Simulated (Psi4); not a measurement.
**CH3Br (SMILES CBr) at CAM-B3LYP/cc-pVTZ**

What is the vertical ionisation energy of CH3Br at CAM-B3LYP/cc-pVTZ? 

The results are computed with Psi4 1.11.

1 further run of the same task is left out (set aside as unsound or not needed).

**Measured values to compare with.**

From NIST CCCBDB, for the gas: dipole moment 1.81 D.

The results are compared with them further down.

### 1 Starting point

The species is CH3Br (5 atoms), meant as a singlet with charge 0. As SMILES, `CBr`. Geometry: relaxed at PBE0-D4/def2-TZVP.

Bond lengths: C1–Br2 1.933 Å, C1–H3 1.086 Å, C1–H4 1.086 Å, C1–H5 1.086 Å. Angles: Br2–C1–H3 108.0°, Br2–C1–H4 108.0°, Br2–C1–H5 108.0°, H3–C1–H4 110.9°, H3–C1–H5 110.9°, H4–C1–H5 110.9°.

### 2 The energy at CAM-B3LYP/cc-pVTZ

The input, input.dat:

```
memory 1600 MB

molecule geom {
  0 1
  C
  Br 1 1.932518
  H 1 1.086124 2 107.96889
  H 1 1.086087 3 110.92702 2 118.1162
  H 1 1.085947 4 110.92842 3 -123.76017
  symmetry c1
}

set puream true
set e_convergence 1e-09
set d_convergence 1e-08
set scf_type pk
set dft_radial_points 99
set dft_spherical_points 590

energy_value, wavefunction = energy('cam-b3lyp/cc-pVTZ', return_wfn=True)
```

Command:

```
$ psi4 -i input.dat -o output.dat -n 1
```

output.dat, shortened:

```text
[...]
  Running in c1 symmetry.
[...]
  Nuclear repulsion =   89.459743713865976
[...]
  Multiplicity = 1
[...]
  Nalpha       = 22
  Nbeta        = 22
[...]
    Number of basis functions: 115
[...]
   @RKS iter   1: -2613.95643305466001   -1.52533e+00   9.89945e-03 ADIIS/DIIS
[...]
   @RKS iter  10: -2614.22819183836782   -8.18545e-12   2.74955e-09 DIIS
[...]
    Orbital Energies [Eh]
    ---------------------
    Doubly Occupied:
       1A   -482.918266     2A    -62.560783     3A    -56.378795
       4A    -56.375093     5A    -56.375093     6A    -10.300584
       7A     -8.760801     8A     -6.591590     9A     -6.579731
      10A     -6.579731    11A     -2.708703    12A     -2.705276
      13A     -2.705276    14A     -2.695836    15A     -2.695836
      16A     -0.893389    17A     -0.750959    18A     -0.517079
      19A     -0.517052    20A     -0.449371    21A     -0.341608
      22A     -0.341605
[...]
  @RKS Final Energy: -2614.22819183836782
   => Energetics <=
    Nuclear Repulsion Energy =             89.4597437138659757
    One-Electron Energy =               -3813.3884752054595992
    Two-Electron Energy =                1185.8687106600762036
    DFT Exchange-Correlation Energy =     -76.1681710068501019
    Empirical Dispersion Energy =           0.0000000000000000
    VV10 Nonlocal Energy =                  0.0000000000000000
    Total Energy =                      -2614.2281918383673656
[...]
 Multipole Moments:
 ------------------------------------------------------------------------------------
     Multipole            Electronic (a.u.)      Nuclear  (a.u.)        Total (a.u.)
 ------------------------------------------------------------------------------------
 L = 1.  Multiply by 2.5417464519 to convert [e a0] to [Debye]
 Dipole X            :          0.0001955           -0.0002055           -0.0000100
 Dipole Y            :         -0.0001392            0.0001408            0.0000017
 Dipole Z            :          7.4226063           -8.1730850           -0.7504787
 Magnitude           :                                                    0.7504787
[...]
```

Run time: 2.1 min. Hardware: 1 thread of Intel Xeon Platinum 8259CL at 2.50GHz (Skylake/Cascade Lake), shared host; peak memory 1.6 GiB.

### 3 The doublet cation at the same level

The input, ch3br.inp:

```
memory 1600 mb

molecule {
  1 2
  C     -0.20087789     0.23357015     0.16705179
  Br     1.89180482    -2.20039710    -1.57451981
  H      0.97604354     1.84002633     0.66386079
  H     -0.95676834    -0.66915202     1.84815215
  H     -1.71020214     0.79595264    -1.10454492
  units bohr
  symmetry c1
}

set reference uks
set puream true
set e_convergence 1e-09
set d_convergence 1e-08
set scf_type pk
set dft_radial_points 99
set dft_spherical_points 590
set maxiter 100

result, w = energy('cam-b3lyp/cc-pVTZ', return_wfn=True)
oeprop(w, 'MULLIKEN_CHARGES', 'DIPOLE', 'MAYER_INDICES', title='CAM-B3LYP')
```

Command:

```
$ psi4 -n 1 ch3br.inp ch3br.out
```

ch3br.out, shortened:

```text
[...]
  Running in c1 symmetry.
[...]
  Nuclear repulsion =   89.459743218934292
[...]
  Multiplicity = 2
[...]
  Nalpha       = 22
  Nbeta        = 21
[...]
    Number of basis functions: 115
[...]
   @UKS iter   1: -2613.64793017764532   -1.21683e+00   8.77533e-03 DIIS/ADIIS
[...]
   @UKS iter  12: -2613.83657260555265   -2.00089e-11   9.79801e-09 DIIS
[...]
   @S^2 Observed:                7.530878395E-01
[...]
  @UKS Final Energy: -2613.83657260555265
   => Energetics <=
    Nuclear Repulsion Energy =             89.4597432189342925
    One-Electron Energy =               -3798.9522915348256902
    Two-Electron Energy =                1171.6288833015603359
    DFT Exchange-Correlation Energy =     -75.9729075912218974
    Empirical Dispersion Energy =           0.0000000000000000
    VV10 Nonlocal Energy =                  0.0000000000000000
    Total Energy =                      -2613.8365726055526466
[...]
 Multipole Moments:
 ------------------------------------------------------------------------------------
     Multipole            Electronic (a.u.)      Nuclear  (a.u.)        Total (a.u.)
 ------------------------------------------------------------------------------------
 L = 1.  Multiply by 2.5417464519 to convert [e a0] to [Debye]
 Dipole X            :          4.0625763           -4.6833051           -0.6207288
 Dipole Y            :         -4.7074489            5.4472597            0.7398108
 Dipole Z            :         -3.3502630            3.8978624            0.5475993
 Magnitude           :                                                    1.1101753
[...]
  Mulliken Charges: (a.u.)
   Center  Symbol    Alpha    Beta     Spin     Total
       1     C     3.09374  3.10003 -0.00629 -0.19377
       2    BR    17.65212 16.70914  0.94298  0.63875
       3     H     0.42264  0.38920  0.03344  0.18816
       4     H     0.42129  0.39145  0.02984  0.18726
       5     H     0.41021  0.41019  0.00002  0.17960
   Total alpha = 22.00000, Total beta = 21.00000, Total charge =  1.00000
  Mayer Bond Indices:
  Total Bond Index:
[...]
```

Run time: 2.4 min. Hardware: 1 thread of Intel Xeon Platinum 8259CL at 2.50GHz (Skylake/Cascade Lake), shared host; peak memory 1.6 GiB.

### 4 Outcome

At CAM-B3LYP/cc-pVTZ:

| quantity | value |
| --- | --- |
| singlet CH3Br: total energy | -2614.22819 Eh |
| singlet CH3Br: dipole moment | 1.91 D |
| singlet CH3Br: HOMO energy | -9.30 eV |
| singlet CH3Br: LUMO energy | 1.05 eV |
| singlet CH3Br: HOMO–LUMO gap | 10.34 eV |
| doublet cation: total energy | -2613.83657 Eh |
| doublet cation: HOMO energy (highest over α and β) | -17.23 eV |
| doublet cation: LUMO energy (lowest over α and β) | -12.04 eV |
| doublet cation: ⟨S²⟩ | 0.753 |
| vertical ionisation energy (to the doublet cation) | 10.657 eV |

**Reading.** Removing an electron at fixed nuclei costs 10.66 eV (246 kcal/mol). −ε(HOMO) before ionisation, 9.30 eV, is 1.36 eV below this ionisation energy. At CAM-B3LYP/cc-pVTZ: The measured dipole moment is 1.81 D (NIST CCCBDB); the computed value is 0.10 D (5 %) too high.
